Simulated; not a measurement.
# SiAs+ (singlet): wave-function methods side by side at distance Si1–As2 = 2.340 Å, cc-pVDZ

How much of the correlation energy of SiAs+ (singlet) does each wave-function method recover here?

Computed with an electronic-structure code, Gaussian basis. Level: cc-pVDZ, core rule «outside noble gas», up to 19 orbitals frozen.

Plan: UHF; CCSD(T) on RHF; CCSD(T) on UHF; BCCD(T) on RHF; CISD; CCSDT(Q) on RHF; CCSDT(Q) on UHF; CCSDTQ on RHF; CASSCF and MRCISD+Q, 2 electrons in 2 orbitals; CASSCF and NEVPT2, 2 electrons in 2 orbitals; CASSCF and MRCISD+Q, 8 electrons in 8 orbitals; CASSCF and NEVPT2, 8 electrons in 8 orbitals.

26 further runs of the same task are left out: 3 for a known fault of the program, 19 that didn't finish, 4 set aside as unsound or not needed.

### 1 The system

The geometry derives from a PBE0/def2-TZVP stationary point (not a proven minimum). One bond is set to the value named and the two fragments are kept rigid. No spin-orbit coupling is included. The filled d shell of As may be among the frozen orbitals whatever the setting's name suggests; the logs give the count.

2 atoms, charge 1, spin multiplicity 1.

Atoms are counted from 1 here; the program's logs count them from 0.

Bond lengths: Si1–As2 2.340 Å.

As a file:

```
Si    0.00000    0.00000    0.00000
As    0.00000    0.00000    2.33960
```

In the tables R marks a restricted determinant and U an unrestricted one; 'pair' is the active space of 2 electrons in 2 orbitals; 'valence' is the active space of 8 electrons in 8 orbitals; energies count from the table's Hartree-Fock row.

### 2 UHF

in.yaml

```yaml
crystal:
  periodic: [false, false, false]
  atoms:
    - {symbol: Si, position_ang: [0.000000, 0.000000, 0.000000]}
    - {symbol: As, position_ang: [0.000000, 0.000000, 2.339600]}
basis:
  gaussian: {orbitals: cc-pVDZ}
total_charge: 1
magnetization: {spin_polarized: true, initial_magnetization: 0}
hamiltonian: {xc: hf}
output: {orbitals: {seedname: orbitals}}
```

On the command line:

```
dft run in.yaml --threads 1 --pin off --events-out ev --progress --plain --max-ram 2393MiB
```

Output:

```text
Functional definition: HF
  name "HF"
  cite "Fock, Z. Phys. 61, 126 (1930) doi:10.1007/BF01340294"
  parent pbe
  exchange = exact_x
  correlation = 0
514 factors; integrals over basis functions are off by at most 1.1e-3 eV
mean field evaluation 1: about -68642.1637 eV, gradient 1.5e1 eV
mean field evaluation 2: about -68642.1676 eV, gradient 1.5e1 eV
mean field evaluation 4: about -68644.6582 eV, gradient 1.3e0 eV
mean field evaluation 8: about -68644.6891 eV, gradient 4.7e-4 eV
mean field evaluation 16: about -68644.6891 eV, gradient 7.1e-5 eV
mean field evaluation 32: about -68648.0112 eV, gradient 1.9e-2 eV
mean field evaluation 64: about -68647.9445 eV, gradient 9.9e-1 eV
mean field evaluation 96: about -68646.1438 eV, gradient 4.2e-4 eV
mean field evaluation 128: about -68647.7435 eV, gradient 1.4e0 eV
mean field evaluation 160: about -68647.6970 eV, gradient 2.7e0 eV
mean field evaluation 192: about -68647.1935 eV, gradient 2.0e0 eV
mean field evaluation 224: about -68646.4792 eV, gradient 7.0e0 eV
mean field evaluation 256: about -68646.9533 eV, gradient 4.8e-2 eV
mean field evaluation 288: about -68646.9340 eV, gradient 4.5e-2 eV
mean field evaluation 320: about -68645.9514 eV, gradient 3.7e0 eV
mean field evaluation 352: about -68648.0087 eV, gradient 4.0e-2 eV
mean field evaluation 384: about -68634.2777 eV, gradient 1.4e1 eV
mean field -68648.00878992 eV, -2522.7677917381 hartree, gradient 4.9e-6 eV, S^2 1.034970; 14 other end points of the search recorded, 0 dependent functions left out
reference -68648.00878992 eV, -2522.7677917381 hartree; 23, 23 occupied and 22, 22 virtual orbitals, 514 factors
Total energy: -68648.00878992 eV, -2522.7677917381 hartree
```

Wall time 4.9 s (1 thread of Arm Neoverse V2, shared host).

From the report: ⟨S²⟩ of the determinant 1.035 (pure singlet: 0.00). The determinant is far from a pure spin state, so its energy mixes those of several spin states (harmless only where they are near-degenerate, as at dissociation).

The unrestricted solution breaks the spin symmetry, so the restricted determinant is unstable here.

### 3 CCSD(T) on RHF

in.yaml

```yaml
crystal:
  periodic: [false, false, false]
  atoms:
    - {symbol: Si, position_ang: [0.000000, 0.000000, 0.000000]}
    - {symbol: As, position_ang: [0.000000, 0.000000, 2.339600]}
basis:
  gaussian: {orbitals: cc-pVDZ}
total_charge: 1
magnetization: {spin_polarized: false}
correlation: {method: ccsd_t, electrons: outside_noble_gas}
output: {forces: true}
```

Launched as before.

Output, cut to the lines that bear on the results:

```text
Functional definition: HF
  name "HF"
  cite "Fock, Z. Phys. 61, 126 (1930) doi:10.1007/BF01340294"
  parent pbe
[...]
514 factors; integrals over basis functions are off by at most 1.1e-3 eV
[...]
mean field -68646.93408267 eV, -2522.7282969750 hartree, gradient 1.3e-6 eV, S^2 0.000000; 8 other end points of the search recorded, 0 dependent functions left out; unrestricted orbitals would lower it
determinant -68646.93408267 eV, -2522.7282969750 hartree, with singles and doubles -68651.67054449 eV, -2522.9023587362 hartree
determinant -68644.68906732 eV, -2522.6457941826 hartree, with singles and doubles -68650.57920682 eV, -2522.8622528167 hartree
[...]
unrestricted determinant -68648.00878975 eV, -2522.7677917319 hartree, S^2 1.0351
19 core orbitals not correlated: weight in the atoms' cores, before any rotation towards them, 1.000 or more for the frozen orbitals, at most 0.000 for the correlated occupied ones
reference -68646.93408267 eV, -2522.7282969750 hartree; 4, 4 occupied and 22, 22 virtual orbitals, 514 factors
second order -3.72060797 eV of doubles, -0.00000000 eV of singles
cycle   1  -4.73643648 eV  change    2.5e-5 eV  update   4.0e-3
[...]
cycle  13  -4.73932040 eV  change    7.4e-7 eV  update   7.3e-7
perturbative correction -0.22923335 eV, -0.0084241701 hartree
[...]
Total energy: -68651.90263642 eV, -2522.9108879574 hartree
Atom 0 at     0.000000     0.000000     0.000000 Å, force     0.000000     0.000000    -0.517688 eV/Å
Atom 1 at     0.000000     0.000000     2.339600 Å, force    -0.000000     0.000000     0.517688 eV/Å
Dipole moment:     0.000000    -0.000000    -0.532433 e Å
```

It took 7 s on 1 thread of Arm Neoverse V2, shared host.

From the report: correlation -4.9686 eV; T1 0.032; largest double amplitude 0.14.

### 4 CCSD(T) on UHF

in.yaml, as its differences from that of step 3:

```diff
@@ -8,3 +8,3 @@
 total_charge: 1
-magnetization: {spin_polarized: false}
+magnetization: {spin_polarized: true, initial_magnetization: 0}
 correlation: {method: ccsd_t, electrons: outside_noble_gas}
```

The command is unchanged.

Output, cut to the lines that bear on the results:

```text
Functional definition: HF
  name "HF"
  cite "Fock, Z. Phys. 61, 126 (1930) doi:10.1007/BF01340294"
  parent pbe
[...]
514 factors; integrals over basis functions are off by at most 1.1e-3 eV
[...]
mean field -68648.00878992 eV, -2522.7677917381 hartree, gradient 2.3e-10 eV, S^2 1.034968; 31 other end points of the search recorded, 0 dependent functions left out
determinant -68648.00878992 eV, -2522.7677917381 hartree, with singles and doubles -68652.26188687 eV, -2522.9240901679 hartree
determinant -68647.67701040 eV, -2522.7555990653 hartree, with singles and doubles -68651.71841983 eV, -2522.9041181228 hartree
determinant -68647.52494834 eV, -2522.7500108878 hartree, with singles and doubles -68651.86187290 eV, -2522.9093899259 hartree
determinant -68647.51926826 eV, -2522.7498021486 hartree, with singles and doubles -68651.91789530 eV, -2522.9114487110 hartree
[...]
19 core orbitals not correlated: weight in the atoms' cores, before any rotation towards them, 1.000 or more for the frozen orbitals, at most 0.000 for the correlated occupied ones
reference -68648.00854058 eV, -2522.7677825749 hartree; 4, 4 occupied and 22, 22 virtual orbitals, 514 factors
second order -3.29159960 eV of doubles, -0.00000000 eV of singles
cycle   1  -4.26769834 eV  change   -4.4e-6 eV  update   3.4e-6
[...]
cycle   4  -4.26770035 eV  change    7.8e-7 eV  update   2.8e-7
perturbative correction -0.22218210 eV, -0.0081650416 hartree
WARN: the results are in doubt because among natural orbitals full CI differs from the method by +0.746 eV
[...]
Total energy: -68652.49842303 eV, -2522.9327827116 hartree
Atom 0 at     0.000000     0.000000     0.000000 Å, force     0.000000     0.000000    -0.374583 eV/Å
Atom 1 at     0.000000     0.000000     2.339600 Å, force    -0.000000     0.000000     0.374583 eV/Å
Dipole moment:    -0.000000    -0.000000    -0.667002 e Å
In doubt: among natural orbitals full CI differs from the method by +0.746 eV
```

Run time: 27 s. Hardware: 1 thread of Arm Neoverse V2, shared host.

From the report: ⟨S²⟩ of the determinant 1.014 (pure singlet: 0.00); correlation -4.4899 eV; T1 0.032; largest double amplitude 0.13. The determinant is far from a pure spin state, so its energy mixes those of several spin states (harmless only where they are near-degenerate, as at dissociation). Mind the lines of doubt at the end of the log.

### 5 BCCD(T) on RHF

in.yaml

```yaml
crystal:
  periodic: [false, false, false]
  atoms:
    - {symbol: Si, position_ang: [0.000000, 0.000000, 0.000000]}
    - {symbol: As, position_ang: [0.000000, 0.000000, 2.339600]}
basis:
  gaussian: {orbitals: cc-pVDZ}
total_charge: 1
magnetization: {spin_polarized: false}
correlation: {method: bccd_t, electrons: outside_noble_gas}
```

Launched as before.

Output, cut to the lines that bear on the results:

```text
Functional definition: HF
  name "HF"
  cite "Fock, Z. Phys. 61, 126 (1930) doi:10.1007/BF01340294"
  parent pbe
[...]
514 factors; integrals over basis functions are off by at most 1.1e-3 eV
[...]
mean field -68646.93408267 eV, -2522.7282969750 hartree, gradient 1.3e-6 eV, S^2 0.000000; 8 other end points of the search recorded, 0 dependent functions left out; unrestricted orbitals would lower it
determinant -68646.93408267 eV, -2522.7282969750 hartree, with singles and doubles -68651.67054449 eV, -2522.9023587362 hartree
determinant -68644.68906732 eV, -2522.6457941826 hartree, with singles and doubles -68650.57920682 eV, -2522.8622528167 hartree
[...]
unrestricted determinant -68648.00878975 eV, -2522.7677917319 hartree, S^2 1.0351
19 core orbitals not correlated: weight in the atoms' cores, before any rotation towards them, 1.000 or more for the frozen orbitals, at most 0.000 for the correlated occupied ones
reference -68646.93408267 eV, -2522.7282969750 hartree; 4, 4 occupied and 22, 22 virtual orbitals, 514 factors
second order -3.72060797 eV of doubles, -0.00000000 eV of singles
cycle   1  -4.72430817 eV  change    1.2e-2 eV  update   2.2e-2
[...]
cycle  12  -4.72420957 eV  change    6.4e-6 eV  update   6.8e-6
perturbative correction -0.24051273 eV, -0.0088386799 hartree
Total energy: -68651.89880497 eV, -2522.9107471545 hartree
```

Wall time 6.5 s (1 thread of Arm Neoverse V2, shared host).

From the report: correlation -4.9647 eV; largest double amplitude 0.14.

### 6 CISD

in.yaml, as its differences from that of step 5:

```diff
@@ -8,3 +8,2 @@
 total_charge: 1
-magnetization: {spin_polarized: false}
-correlation: {method: bccd_t, electrons: outside_noble_gas}
+correlation: {active_space: {ras: {orbitals: [4, 0, 22], electrons: 8, max_holes: 2, max_particles: 2}, fixed_orbitals: true}}
```

Launched as before.

Output:

```text
Functional definition: HF
  name "HF"
  cite "Fock, Z. Phys. 61, 126 (1930) doi:10.1007/BF01340294"
  parent pbe
  exchange = exact_x
  correlation = 0
514 factors; integrals over basis functions are off by at most 1.1e-3 eV
mean field evaluation 1: about -68642.1637 eV, gradient 2.2e1 eV
mean field evaluation 2: about -68642.1676 eV, gradient 2.2e1 eV
mean field evaluation 4: about -68644.6582 eV, gradient 1.8e0 eV
mean field evaluation 8: about -68644.6891 eV, gradient 7.8e-4 eV
mean field evaluation 16: about -68644.6891 eV, gradient 1.0e-4 eV
mean field evaluation 32: about -68646.9341 eV, gradient 1.3e-6 eV
mean field evaluation 64: about -68646.9341 eV, gradient 1.9e-4 eV
mean field evaluation 96: about -68646.9341 eV, gradient 4.9e-2 eV
mean field -68646.93408267 eV, -2522.7282969750 hartree, gradient 1.3e-6 eV, S^2 0.000000; 7 other end points of the search recorded, 0 dependent functions left out
reference -68646.93408267 eV, -2522.7282969750 hartree; 23, 23 occupied and 22, 22 virtual orbitals, 514 factors
state -68651.26799898 eV, -2522.8875654616 hartree
Total energy: -68651.26799898 eV, -2522.8875654616 hartree
```

It took 1.5 s on 1 thread of Arm Neoverse V2, shared host.

From the report: 2,923 determinants.

### 7 CCSDT(Q) on RHF

in.yaml, as its differences from that of step 6:

```diff
@@ -8,2 +8,3 @@
 total_charge: 1
-correlation: {active_space: {ras: {orbitals: [4, 0, 22], electrons: 8, max_holes: 2, max_particles: 2}, fixed_orbitals: true}}
+magnetization: {spin_polarized: false}
+correlation: {method: ccsdt_q, electrons: outside_noble_gas}
```

The command is unchanged.

Output, cut to the lines that bear on the results:

```text
Functional definition: HF
  name "HF"
  cite "Fock, Z. Phys. 61, 126 (1930) doi:10.1007/BF01340294"
  parent pbe
[...]
852 factors; integrals over basis functions are off by at most 1.2e-7 eV
[...]
mean field -68646.93411466 eV, -2522.7282981506 hartree, gradient 3.0e-6 eV, S^2 0.000000; 8 other end points of the search recorded, 0 dependent functions left out; unrestricted orbitals would lower it
determinant -68646.93411466 eV, -2522.7282981506 hartree, with singles and doubles -68651.67059381 eV, -2522.9023605490 hartree
determinant -68644.68911218 eV, -2522.6457958311 hartree, with singles and doubles -68650.57923742 eV, -2522.8622539412 hartree
[...]
unrestricted determinant -68648.00883768 eV, -2522.7677934932 hartree, S^2 1.0358
19 core orbitals not correlated: weight in the atoms' cores, before any rotation towards them, 1.000 or more for the frozen orbitals, at most 0.000 for the correlated occupied ones
reference -68646.93411466 eV, -2522.7282981506 hartree; 4, 4 occupied and 22, 22 virtual orbitals, 852 factors
second order -3.72064125 eV of doubles, -0.00000000 eV of singles
cycle   1  -4.33441337 eV  change   -6.1e-1 eV  update   1.1e-1
[...]
cycle  29  -5.08400147 eV  change    9.5e-8 eV  update   2.5e-7
perturbative correction -0.07837290 eV, -0.0028801509 hartree
WARN: these amplitudes may be one of several solutions (largest doubles amplitude 0.67, level shift 0.00 eV)
Total energy: -68652.09648903 eV, -2522.9180119095 hartree
```

It took 10 s on 1 thread of Arm Neoverse V2, shared host.

From the report: correlation -5.1624 eV; T1 0.029; largest double amplitude 0.67. The report flags that the cluster equations may have other roots.

### 8 CCSDT(Q) on UHF

in.yaml, as its differences from that of step 7:

```diff
@@ -8,3 +8,3 @@
 total_charge: 1
-magnetization: {spin_polarized: false}
+magnetization: {spin_polarized: true, initial_magnetization: 0}
 correlation: {method: ccsdt_q, electrons: outside_noble_gas}
```

Launched as before.

Output, cut to the lines that bear on the results:

```text
Functional definition: HF
  name "HF"
  cite "Fock, Z. Phys. 61, 126 (1930) doi:10.1007/BF01340294"
  parent pbe
[...]
852 factors; integrals over basis functions are off by at most 1.2e-7 eV
[...]
mean field -68648.00883843 eV, -2522.7677935207 hartree, gradient 6.2e-9 eV, S^2 1.034973; 30 other end points of the search recorded, 0 dependent functions left out
determinant -68648.00883843 eV, -2522.7677935207 hartree, with singles and doubles -68652.26194052 eV, -2522.9240921394 hartree
determinant -68647.67705904 eV, -2522.7556008529 hartree, with singles and doubles -68651.71846383 eV, -2522.9041197395 hartree
determinant -68647.51931605 eV, -2522.7498039051 hartree, with singles and doubles -68651.91794700 eV, -2522.9114506108 hartree
determinant -68647.37931923 eV, -2522.7446591168 hartree, with singles and doubles -68651.64625388 eV, -2522.9014660729 hartree
[...]
determinant -68648.00858896 eV, -2522.7677843529 hartree, with singles and doubles -68652.26423777 eV, -2522.9241765619 hartree
determinant -68648.00858896 eV, -2522.7677843529 hartree, with singles and doubles -68652.27628865 eV, -2522.9246194237 hartree
19 core orbitals not correlated: weight in the atoms' cores, before any rotation towards them, 1.000 or more for the frozen orbitals, at most 0.000 for the correlated occupied ones
reference -68648.00858896 eV, -2522.7677843529 hartree; 4, 4 occupied and 22, 22 virtual orbitals, 852 factors
second order -3.29161076 eV of doubles, -0.00000000 eV of singles
cycle   1  -3.89557296 eV  change   -6.0e-1 eV  update   1.0e-1
[...]
cycle  25  -4.71346538 eV  change    1.9e-7 eV  update   2.3e-7
perturbative correction -0.08071876 eV, -0.0029663596 hartree
WARN: the results are in doubt because among natural orbitals full CI differs from the method by +0.853 eV
Total energy: -68652.80277309 eV, -2522.9439673701 hartree
In doubt: among natural orbitals full CI differs from the method by +0.853 eV
```

Wall time 38 s (1 thread of Arm Neoverse V2, shared host).

From the report: ⟨S²⟩ of the determinant 1.014 (pure singlet: 0.00); correlation -4.7942 eV; T1 0.027; largest double amplitude 0.65. The determinant is far from a pure spin state, so its energy mixes those of several spin states (harmless only where they are near-degenerate, as at dissociation). Mind the lines of doubt at the end of the log.

### 9 CCSDTQ on RHF

in.yaml, as its differences from that of step 8:

```diff
@@ -8,3 +8,3 @@
 total_charge: 1
-magnetization: {spin_polarized: true, initial_magnetization: 0}
-correlation: {method: ccsdt_q, electrons: outside_noble_gas}
+magnetization: {spin_polarized: false}
+correlation: {method: ccsdtq, electrons: outside_noble_gas}
```

Launched as before.

Output, cut to the lines that bear on the results:

```text
Functional definition: HF
  name "HF"
  cite "Fock, Z. Phys. 61, 126 (1930) doi:10.1007/BF01340294"
  parent pbe
[...]
852 factors; integrals over basis functions are off by at most 1.2e-7 eV
[...]
mean field -68646.93411466 eV, -2522.7282981506 hartree, gradient 3.0e-6 eV, S^2 0.000000; 8 other end points of the search recorded, 0 dependent functions left out; unrestricted orbitals would lower it
determinant -68646.93411466 eV, -2522.7282981506 hartree, with singles and doubles -68651.67059381 eV, -2522.9023605490 hartree
determinant -68644.68911218 eV, -2522.6457958311 hartree, with singles and doubles -68650.57923742 eV, -2522.8622539412 hartree
[...]
unrestricted determinant -68648.00883768 eV, -2522.7677934932 hartree, S^2 1.0358
19 core orbitals not correlated: weight in the atoms' cores, before any rotation towards them, 1.000 or more for the frozen orbitals, at most 0.000 for the correlated occupied ones
reference -68646.93411466 eV, -2522.7282981506 hartree; 4, 4 occupied and 22, 22 virtual orbitals, 852 factors
second order -3.72064125 eV of doubles, -0.00000000 eV of singles
cycle   1  -4.33441337 eV  change   -6.1e-1 eV  update   1.1e-1
[...]
cycle  38  -5.16699602 eV  change   -4.2e-7 eV  update   3.5e-7
WARN: these amplitudes may be one of several solutions (largest doubles amplitude 0.95, level shift 0.00 eV)
Total energy: -68652.10111068 eV, -2522.9181817521 hartree
```

Run time: 44 s. Hardware: 1 thread of Arm Neoverse V2, shared host; peak memory 0.26 GiB.

From the report: correlation -5.1670 eV; T1 0.027; largest double amplitude 0.95. The report flags that the cluster equations may have other roots.

### 10 CASSCF and MRCISD+Q, 2 electrons in 2 orbitals

in.yaml, as its differences from that of step 9:

```diff
@@ -8,3 +8,2 @@
 total_charge: 1
-magnetization: {spin_polarized: false}
-correlation: {method: ccsdtq, electrons: outside_noble_gas}
+correlation: {method: fic_mrcisd_q, electrons: outside_noble_gas, active_space: {window: {electrons: 2, orbitals: 2}}}
```

The command is unchanged.

Output, cut to the lines that bear on the results:

```text
Functional definition: HF
  name "HF"
  cite "Fock, Z. Phys. 61, 126 (1930) doi:10.1007/BF01340294"
  parent pbe
[...]
514 factors; integrals over basis functions are off by at most 1.1e-3 eV
[...]
mean field -68646.93408267 eV, -2522.7282969750 hartree, gradient 1.3e-6 eV, S^2 0.000000; 7 other end points of the search recorded, 0 dependent functions left out; unrestricted orbitals would lower it
reference -68646.93408267 eV, -2522.7282969750 hartree; 23, 23 occupied and 22, 22 virtual orbitals, 514 factors
state -68647.45257627 eV, -2522.7473512632 hartree
contracted CI cycle   1: correlation 0.00000000 eV, 0.0000000000 hartree, residual 1.23e1 eV
contracted CI cycle   2: correlation -3.66491243 eV, -0.1346830477 hartree, residual 2.56e0 eV
contracted CI cycle   3: correlation -3.87787889 eV, -0.1425094208 hartree, residual 1.01e0 eV
contracted CI cycle   4: correlation -3.91011958 eV, -0.1436942441 hartree, residual 3.73e-1 eV
[...]
contracted CI cycle   9: correlation -3.98997606 eV, -0.1466289156 hartree, residual 3.68e-2 eV
contracted CI cycle  10: correlation -3.99002880 eV, -0.1466308538 hartree, residual 2.41e-2 eV
contracted CI cycle  11: correlation -3.99005411 eV, -0.1466317841 hartree, residual 1.49e-2 eV
contracted CI cycle  12: correlation -3.99006303 eV, -0.1466321119 hartree, residual 7.84e-3 eV
contracted CI cycle  13: correlation -3.99006531 eV, -0.1466321957 hartree, residual 3.79e-3 eV
contracted CI cycle  14: correlation -3.99006576 eV, -0.1466322123 hartree, residual 1.48e-3 eV
contracted CI cycle  15: correlation -3.99006583 eV, -0.1466322148 hartree, residual 6.17e-4 eV
state -68647.37336622 eV, -2522.7444403477 hartree; corrected -68651.92324085 eV, -2522.9116451562 hartree
state -68647.37326374 eV, -2522.7444365815 hartree; corrected -68652.07700959 eV, -2522.9172960533 hartree
WARN: the results are in doubt because another end's mean lies 0.079 eV lower, and its corrected mean 0.171 eV higher
Total energy: -68652.07700959 eV, -2522.9172960533 hartree
In doubt: another end's mean lies 0.079 eV lower, and its corrected mean 0.171 eV higher
```

Wall time 4.9 s (1 thread of Arm Neoverse V2, shared host).

From the report: 2 determinants; active occupations 1.00, 1.00. The program marks this result as in doubt; its last lines say why.

[end of part 1 of 2]
